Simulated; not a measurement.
Crystal: HfCuGe.

```xyz
6
Lattice="-1.8784 1.8784 6.7153 1.8784 -1.8784 6.7153 1.8784 1.8784 -6.7153" Properties=species:S:1:pos:R:3 pbc="T T T"
Hf    0.0043    0.0191    9.0008
Hf   -0.0063    0.0079    4.3741
Ge   -0.0161    0.0196   11.7344
Ge   -0.0464    0.0239    1.7202
Cu   -0.0007    1.9014    0.0331
Cu    1.8945    0.0261   -0.0150
```

The cell comes from a database or a generator and needn't be the stable form of this composition.

The cell isn't the ideal one: atoms moved at random, drawn with an rms of 0.05 Å.

Below is the output of the program for this cell. Logs are shortened: lines on timing, memory, paths and dates and some standing lists are left out, and cuts for length are marked.

```text
Warning: RAYON_NUM_THREADS=2 ignored (pool sized by the plan → 2); use --threads N
basis.fft_grid_basis auto: the FFT boxes are laid along the combinations [[1, 0, 1], [0, 1, 1], [0, 0, 1]] of the cell's own vectors, 3.757, 3.757 and 7.222 Å long. The dense box has 27×27×50 points. Along the cell's own vectors, as sized, it would have 50×50×50, 3.43 times as many. basis.fft_grid_basis: typed keeps the cell's own vectors: state it where this run's energies or levels are differenced outside the engine with another run's, or held beside a run that keeps those vectors.
Engine: dft, aarch64-unknown-linux-gnu
Pseudopotentials: kind: paw
Pseudopotential: Hf, paw, valence charge 26, recommended cutoff 420 eV (normal), Hf.paw
Pseudopotential: Ge, paw, valence charge 14, recommended cutoff 420 eV (normal), Ge.paw
Pseudopotential: Cu, paw, valence charge 19, recommended cutoff 420 eV (normal), Cu.paw
Functional definition: PBE
  parameter kappa = 0.804
  parameter beta = 0.06672455060314922
[... 59 lines left out ...]
  max |Σ_I F_I| component: 2.54e-5 eV/Å
--- Stress (GPa, compression-positive) ---
        3.875248      -0.020306      -0.236755
       -0.020306       3.843944      -0.081531
       -0.236755      -0.081531       5.281682
  P = ⅓ Tr σ = 4.3336 GPa (43.336 kbar)
--- Band table (eV; the first three rows and the last of 504) ---
  k-point 0: bands = ["-94.8545", "-94.8494", "-52.2756", "-52.2694", "-52.2455", "-52.2453", "-52.1407", "-52.1396", "-43.7591", "-43.7417", "-12.5357", "-12.4734", "-12.4732", "-12.3837", "-12.3594", "-12.3584", "-5.9615", "-5.9520", "-5.9388", "-5.9382", "-5.9309", "-5.9211", "-5.9114", "-5.9037", "-5.9017", "-5.8942", "6.2020", "6.2572", "6.2583", "6.2584", "6.2653", "6.2656", "6.2661", "6.2665", "6.2749", "6.2788", "6.2791", "6.2810", "6.2812", "6.2936", "6.6215", "8.6301", "11.8197", "13.6397", "14.0603", "14.0609", "14.1537", "14.8455", "14.9001", "15.2533", "15.2555", "15.7198", "15.9931", "16.1267", "16.3479", "16.8697", "16.8833", "18.4831", "19.2344", "19.2423", "19.6601", "19.7174", "20.1098", "20.1178", "21.0980", "22.1740", "23.1255", "23.6657", "23.6662", "24.5197", "24.5308"]
  k-point 1: bands = ["-94.8543", "-94.8496", "-52.2754", "-52.2697", "-52.2468", "-52.2431", "-52.1425", "-52.1387", "-43.7579", "-43.7421", "-12.5356", "-12.4863", "-12.4830", "-12.3790", "-12.3673", "-12.3644", "-5.9606", "-5.9490", "-5.9393", "-5.9379", "-5.9283", "-5.9201", "-5.9095", "-5.9036", "-5.9016", "-5.8917", "6.2209", "6.2580", "6.2598", "6.2612", "6.2653", "6.2657", "6.2659", "6.2662", "6.2747", "6.2777", "6.2786", "6.2796", "6.2811", "6.2920", "6.8243", "8.7930", "12.0076", "13.6878", "13.9877", "14.1027", "14.1955", "14.6445", "14.9006", "15.0597", "15.2541", "15.6256", "15.7676", "16.0556", "16.1417", "16.2624", "16.7382", "18.2892", "19.1586", "19.2314", "19.2982", "20.0288", "20.1535", "20.3262", "21.8420", "22.0873", "22.4798", "23.5600", "23.8959", "24.2083", "25.0991"]
  k-point 2: bands = ["-94.8536", "-94.8503", "-52.2746", "-52.2704", "-52.2506", "-52.2374", "-52.1483", "-52.1351", "-43.7548", "-43.7433", "-12.5409", "-12.5082", "-12.4994", "-12.4071", "-12.3785", "-12.3593", "-5.9591", "-5.9443", "-5.9402", "-5.9373", "-5.9219", "-5.9182", "-5.9069", "-5.9036", "-5.9007", "-5.8854", "6.2384", "6.2603", "6.2616", "6.2629", "6.2637", "6.2651", "6.2672", "6.2694", "6.2732", "6.2766", "6.2781", "6.2792", "6.2813", "6.2871", "7.4092", "9.1782", "12.5313", "13.6946", "13.8118", "14.0470", "14.2391", "14.3372", "14.7369", "14.8581", "15.1446", "15.1887", "15.2796", "15.5312", "15.5458", "16.0857", "16.6665", "17.9270", "18.4099", "18.4935", "20.2850", "20.5833", "20.7744", "20.9184", "21.0859", "22.3373", "23.0512", "23.1960", "24.2340", "24.5870", "25.9747"]
  k-point 503: bands = ["-94.8545", "-94.8494", "-52.2757", "-52.2694", "-52.2455", "-52.2453", "-52.1407", "-52.1396", "-43.7590", "-43.7418", "-12.5309", "-12.4733", "-12.4731", "-12.3889", "-12.3595", "-12.3585", "-5.9655", "-5.9519", "-5.9388", "-5.9382", "-5.9309", "-5.9167", "-5.9114", "-5.9037", "-5.9017", "-5.8942", "6.2439", "6.2563", "6.2582", "6.2582", "6.2629", "6.2654", "6.2655", "6.2668", "6.2759", "6.2788", "6.2791", "6.2811", "6.2813", "6.2933", "7.1432", "7.6743", "12.3521", "13.6810", "14.0102", "14.0124", "14.1552", "14.6653", "15.0392", "15.2720", "15.2766", "15.6194", "15.7353", "16.1267", "16.9606", "17.2668", "17.2787", "18.0454", "19.0623", "19.0784", "19.3135", "19.3341", "19.7026", "20.4659", "21.1385", "22.1985", "23.1352", "23.8618", "23.8804", "24.2985", "24.3054"]
```

Question: Write the input and the command behind it.

Answer: Single point with PBE, no spin polarisation. The files as run (others can give the same):

input.yaml
```yaml
crystal:
  lattice:
    - [-1.8783804426, 1.8783804426, 6.7153224778]
    - [1.8783804426, -1.8783804426, 6.7153224778]
    - [1.8783804426, 1.8783804426, -6.7153224778]
  atoms:
    - { symbol: Hf, position: [0.675257, 0.671304, 0.00623] }
    - { symbol: Hf, position: [0.327796, 0.324004, 0.000432] }
    - { symbol: Ge, position: [0.878928, 0.869417, 0.000935] }
    - { symbol: Ge, position: [0.134443, 0.115727, -0.005988] }
    - { symbol: Cu, position: [0.50858, 0.002274, 0.505928] }
    - { symbol: Cu, position: [0.005831, 0.503163, 0.511234] }
hamiltonian:
  xc: pbe
  pseudopotentials: { kind: paw }
kpoints:
  mp_grid: { grid: [10, 10, 10] }
scf:
  occupations: { method: fermi_dirac, width: 0.05 }
output:
  forces: true
  stress: true
  eigenvalues: true
```

Potentials or basis: built-in PAW.
The run is started by
```bash
$ dft run input.yaml --threads 2 --pin off --max-ram 5120MiB --backend cpu --events-out ev --progress --plain --runs-dir out
```

Cost: the PBE single point behind this (6 atoms in its input) took 3.5 min on 2 threads of Arm Neoverse V1, with a peak memory of 2.2 GiB. The host was shared, and the program was a development build.
